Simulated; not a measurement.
# ZnSe: a Zn vacancy

What does a Zn vacancy do to the electrons of ZnSe (F-43m host)? The defect is relaxed in a supercell and its densities are compared with the perfect crystal's.

Program: an electronic-structure code. Level of theory: DFT PBE, scalar-relativistic, plane waves, PAW. These are calculated values, not measurements.

## 1. The system as given

The structure is cubic, space group F-43m (No. 216). The conventional cell has a = 5.668 Å, b = 5.668 Å, c = 5.668 Å, α = 90.00°, β = 90.00°, γ = 90.00°. Zn (site symmetry -43m) has 4 Se at 2.45 Å in its first shell of neighbours. Around Se (site symmetry -43m) lie 4 Zn at 2.45 Å.

Structure file:

```
Zn Se
1.0
     0.00000    8.50140    8.50140
     8.50140    0.00000    8.50140
     8.50140    8.50140    0.00000
Zn Se
27 27
Direct
  0.00000 0.00000 0.00000
  0.00000 0.00000 0.33333
  0.00000 0.00000 0.66667
  0.00000 0.33333 0.00000
  0.00000 0.33333 0.33333
  0.00000 0.33333 0.66667
  0.00000 0.66667 0.00000
  0.00000 0.66667 0.33333
  0.00000 0.66667 0.66667
  0.33333 0.00000 0.00000
  0.33333 0.00000 0.33333
  0.33333 0.00000 0.66667
  0.33333 0.33333 0.00000
  0.33333 0.33333 0.33333
  0.33333 0.33333 0.66667
  0.33333 0.66667 0.00000
  0.33333 0.66667 0.33333
  0.33333 0.66667 0.66667
  0.66667 0.00000 0.00000
  0.66667 0.00000 0.33333
  0.66667 0.00000 0.66667
  0.66667 0.33333 0.00000
  0.66667 0.33333 0.33333
  0.66667 0.33333 0.66667
  0.66667 0.66667 0.00000
  0.66667 0.66667 0.33333
  0.66667 0.66667 0.66667
  0.08333 0.08333 0.08333
  0.08333 0.08333 0.41667
  0.08333 0.08333 0.75000
  0.08333 0.41667 0.08333
  0.08333 0.41667 0.41667
  0.08333 0.41667 0.75000
  0.08333 0.75000 0.08333
  0.08333 0.75000 0.41667
  0.08333 0.75000 0.75000
  0.41667 0.08333 0.08333
  0.41667 0.08333 0.41667
  0.41667 0.08333 0.75000
  0.41667 0.41667 0.08333
  0.41667 0.41667 0.41667
  0.41667 0.41667 0.75000
  0.41667 0.75000 0.08333
  0.41667 0.75000 0.41667
  0.41667 0.75000 0.75000
  0.75000 0.08333 0.08333
  0.75000 0.08333 0.41667
  0.75000 0.08333 0.75000
  0.75000 0.41667 0.08333
  0.75000 0.41667 0.41667
  0.75000 0.41667 0.75000
  0.75000 0.75000 0.08333
  0.75000 0.75000 0.41667
  0.75000 0.75000 0.75000
```

The runs take a perfect supercell of 54 atoms; the defect goes to fractional position (0.000, 0.000, 0.000).

## 2. The perfect supercell

File input.yaml:

```yaml
crystal:
  lattice:
    - [0.0, 8.5014, 8.5014]
    - [8.5014, 0.0, 8.5014]
    - [8.5014, 8.5014, 0.0]
  atoms:
    - { symbol: Zn, position: [0.0, 0.0, 0.0] }
    - { symbol: Zn, position: [0.0, 0.0, 0.333333] }
    - { symbol: Zn, position: [0.0, 0.0, 0.666667] }
    - { symbol: Zn, position: [0.0, 0.333333, 0.0] }
    - { symbol: Zn, position: [0.0, 0.333333, 0.333333] }
    - { symbol: Zn, position: [0.0, 0.333333, 0.666667] }
    - { symbol: Zn, position: [0.0, 0.666667, 0.0] }
    - { symbol: Zn, position: [0.0, 0.666667, 0.333333] }
    - { symbol: Zn, position: [0.0, 0.666667, 0.666667] }
    - { symbol: Zn, position: [0.333333, 0.0, 0.0] }
    - { symbol: Zn, position: [0.333333, 0.0, 0.333333] }
    - { symbol: Zn, position: [0.333333, 0.0, 0.666667] }
    - { symbol: Zn, position: [0.333333, 0.333333, 0.0] }
    - { symbol: Zn, position: [0.333333, 0.333333, 0.333333] }
    - { symbol: Zn, position: [0.333333, 0.333333, 0.666667] }
    - { symbol: Zn, position: [0.333333, 0.666667, 0.0] }
    - { symbol: Zn, position: [0.333333, 0.666667, 0.333333] }
    - { symbol: Zn, position: [0.333333, 0.666667, 0.666667] }
    - { symbol: Zn, position: [0.666667, 0.0, 0.0] }
    - { symbol: Zn, position: [0.666667, 0.0, 0.333333] }
    - { symbol: Zn, position: [0.666667, 0.0, 0.666667] }
    - { symbol: Zn, position: [0.666667, 0.333333, 0.0] }
    - { symbol: Zn, position: [0.666667, 0.333333, 0.333333] }
    - { symbol: Zn, position: [0.666667, 0.333333, 0.666667] }
    - { symbol: Zn, position: [0.666667, 0.666667, 0.0] }
    - { symbol: Zn, position: [0.666667, 0.666667, 0.333333] }
    - { symbol: Zn, position: [0.666667, 0.666667, 0.666667] }
    - { symbol: Se, position: [0.083333, 0.083333, 0.083333] }
    - { symbol: Se, position: [0.083333, 0.083333, 0.416667] }
    - { symbol: Se, position: [0.083333, 0.083333, 0.75] }
    - { symbol: Se, position: [0.083333, 0.416667, 0.083333] }
    - { symbol: Se, position: [0.083333, 0.416667, 0.416667] }
    - { symbol: Se, position: [0.083333, 0.416667, 0.75] }
    - { symbol: Se, position: [0.083333, 0.75, 0.083333] }
    - { symbol: Se, position: [0.083333, 0.75, 0.416667] }
    - { symbol: Se, position: [0.083333, 0.75, 0.75] }
    - { symbol: Se, position: [0.416667, 0.083333, 0.083333] }
    - { symbol: Se, position: [0.416667, 0.083333, 0.416667] }
    - { symbol: Se, position: [0.416667, 0.083333, 0.75] }
    - { symbol: Se, position: [0.416667, 0.416667, 0.083333] }
    - { symbol: Se, position: [0.416667, 0.416667, 0.416667] }
    - { symbol: Se, position: [0.416667, 0.416667, 0.75] }
    - { symbol: Se, position: [0.416667, 0.75, 0.083333] }
    - { symbol: Se, position: [0.416667, 0.75, 0.416667] }
    - { symbol: Se, position: [0.416667, 0.75, 0.75] }
    - { symbol: Se, position: [0.75, 0.083333, 0.083333] }
    - { symbol: Se, position: [0.75, 0.083333, 0.416667] }
    - { symbol: Se, position: [0.75, 0.083333, 0.75] }
    - { symbol: Se, position: [0.75, 0.416667, 0.083333] }
    - { symbol: Se, position: [0.75, 0.416667, 0.416667] }
    - { symbol: Se, position: [0.75, 0.416667, 0.75] }
    - { symbol: Se, position: [0.75, 0.75, 0.083333] }
    - { symbol: Se, position: [0.75, 0.75, 0.416667] }
    - { symbol: Se, position: [0.75, 0.75, 0.75] }
basis:
  ecutwfc: 420
  fft_grid_basis: typed
kpoints:
  mp_grid: { grid: [1, 1, 1] }
hamiltonian:
  xc: pbe
  pseudopotentials: { kind: paw }
scf:
  occupations: { method: gaussian, width: 0.05 }
output:
  forces: true
  stress: false
  eigenvalues: true
  bader: false
  write_density: true
  volumetric_format: npy
```

Launch:

```bash
$ dft run input.yaml --threads 8 --pin off --max-ram 16384MiB --backend cpu --events-out ev --progress --plain --runs-dir out
```

The program printed, cut to the lines that bear on the results:

```text
Warning: the atoms were moved onto the symmetric positions of the space group found under crystal.symmetry.tolerance 1.0e-5 (fractional; no operation is sought that the atoms, as they stand in a round, miss by more than twice it, and no atom is moved by as much as it), and the run uses [...]
Warning: RAYON_NUM_THREADS=8 ignored (pool sized by the plan → 8); use --threads N
[...]
Pseudopotentials: kind: paw
Pseudopotential: Zn, paw, valence charge 12, recommended cutoff 420 eV (normal), Zn.paw
Pseudopotential: Se, paw, valence charge 16, recommended cutoff 420 eV (normal), Se.paw
Functional definition: PBE
[...]
Crystal: 54 atoms, lattice volume = 1228.857 Å³
Basis set: ecut = 420 eV, 23973 PW (Γ), exchange–correlation on 162×162×162 points (8 copies of the dense FFT grid, shifted against one another)
[...]
k-points: 1
[...]
SCF iter   1: F=—  HF=-237309.712826 eV  |F-HF|=—  |Δ(HF+E_count)|=         —  Δρ=3.43e-3  dr2=2.36e-1  ethr=1.77e-3  ⟨swp⟩=6.0  Hψ=1769  notcnv=0  defer=2
[...]
SCF iter   9: F=-237309.651866 eV  HF=-237309.651866 eV  |F-HF|=8.12e-9  |Δ(HF+E_count)|=   1.10e-6  Δρ=1.41e-6  dr2=1.67e-8  ethr=1.32e-11  ⟨swp⟩=13.0  Hψ=2188  notcnv=0
[...]
SCF converged after 9 iterations
Free energy (F): -237309.651866 eV
[...]
E sigma→0 (E₀):  -237309.651866 eV
Fermi energy:    7.499284 eV
[...]
--- Forces (eV/Å), atoms counted from 1 ---
  atom   1  Zn    -0.00000000    -0.00000000     0.00000000
  atom   2  Zn    -0.00000000     0.00000000     0.00000000
  atom   3  Zn    -0.00000000    -0.00000000     0.00000000
  atom   4  Zn    -0.00000000    -0.00000000     0.00000000
  atom   5  Zn    -0.00000000    -0.00000000     0.00000000
  atom   6  Zn    -0.00000000    -0.00000000     0.00000000
  atom   7  Zn    -0.00000000    -0.00000000     0.00000000
  atom   8  Zn    -0.00000000     0.00000000     0.00000000
[...]
--- Band table (eV) ---
[...]
```

Wall time 8.5 s (8 threads of Arm Neoverse V1, shared host); peak memory 1.8 GiB.

## 3. Relaxing the defect cell

Atoms within 3.2 Å of the site are nudged at random by about 0.03 Å, and the nearest get small starting moments, so that symmetry and spin can break.

input.yaml: that of step 2 with these lines changed.

```diff
@@ -6,3 +6,2 @@
   atoms:
-    - { symbol: Zn, position: [0.0, 0.0, 0.0] }
     - { symbol: Zn, position: [0.0, 0.0, 0.333333] }
@@ -33,5 +32,5 @@
     - { symbol: Zn, position: [0.666667, 0.666667, 0.666667] }
-    - { symbol: Se, position: [0.083333, 0.083333, 0.083333] }
+    - { symbol: Se, position: [0.087809272, 0.0811139487, 0.0849749419], spin: 0.5 }
     - { symbol: Se, position: [0.083333, 0.083333, 0.416667] }
-    - { symbol: Se, position: [0.083333, 0.083333, 0.75] }
+    - { symbol: Se, position: [0.081363322, 0.0890178322, 0.7485262347], spin: 0.5 }
     - { symbol: Se, position: [0.083333, 0.416667, 0.083333] }
@@ -39,3 +38,3 @@
     - { symbol: Se, position: [0.083333, 0.416667, 0.75] }
-    - { symbol: Se, position: [0.083333, 0.75, 0.083333] }
+    - { symbol: Se, position: [0.0806731768, 0.7485225151, 0.0847183728], spin: 0.5 }
     - { symbol: Se, position: [0.083333, 0.75, 0.416667] }
@@ -51,3 +50,3 @@
     - { symbol: Se, position: [0.416667, 0.75, 0.75] }
-    - { symbol: Se, position: [0.75, 0.083333, 0.083333] }
+    - { symbol: Se, position: [0.7489932881, 0.0794722465, 0.0824780179], spin: 0.5 }
     - { symbol: Se, position: [0.75, 0.083333, 0.416667] }
@@ -60,2 +59,4 @@
     - { symbol: Se, position: [0.75, 0.75, 0.75] }
+magnetization:
+  spin_polarized: true
 basis:
@@ -73,5 +74,10 @@
   stress: false
-  eigenvalues: true
+  eigenvalues: false
   bader: false
-  write_density: true
+  write_density: false
   volumetric_format: npy
+  populations: true
+relax:
+  adjacent_minimum: "off"
+  max_steps: 30
+  f_tol: 0.05
```

Launch:

```bash
$ dft run input.yaml --threads 8 --pin off --max-ram 16384MiB --backend cpu --events-out ev --progress --plain --runs-dir out
```

The program printed, cut to the lines that bear on the results:

```text
settings of this run that can trade accuracy for cost: output.eigenvalues: false. Do not mix this run's numbers with those of runs without the same settings; the input reference describes each key
Warning: RAYON_NUM_THREADS=8 ignored (pool sized by the plan → 8); use --threads N
[...]
[... 2 set-up lines as earlier in the session ...]
[...]
    44     Se     16.9109     0.2054
    45     Se     17.0560     0.0381
    46     Se     17.0560     0.0379
    47     Se     17.0561     0.0382
    48     Se     17.0603     0.0255
    49     Se     17.0559     0.0379
    50     Se     17.0559     0.0378
    51     Se     17.0559     0.0379
    52     Se     17.0581     0.0272
  spilling = 0.006667 (of n_electrons = 744.000000)
settings of this run that can trade accuracy for cost: output.eigenvalues: false. Do not mix this run's numbers with those of runs without the same settings; the input reference describes each key
```

Run time: 49 s. Hardware: 8 threads of Arm Neoverse V1, shared host; peak memory 3.1 GiB.

```
step  energy from step 1 (eV)  largest force component (eV/Å)
   1                    0.000                           0.357
   2                   -0.169                           0.154
   3                   -0.197                           0.024
```

(Continued in part 2 of 3.)
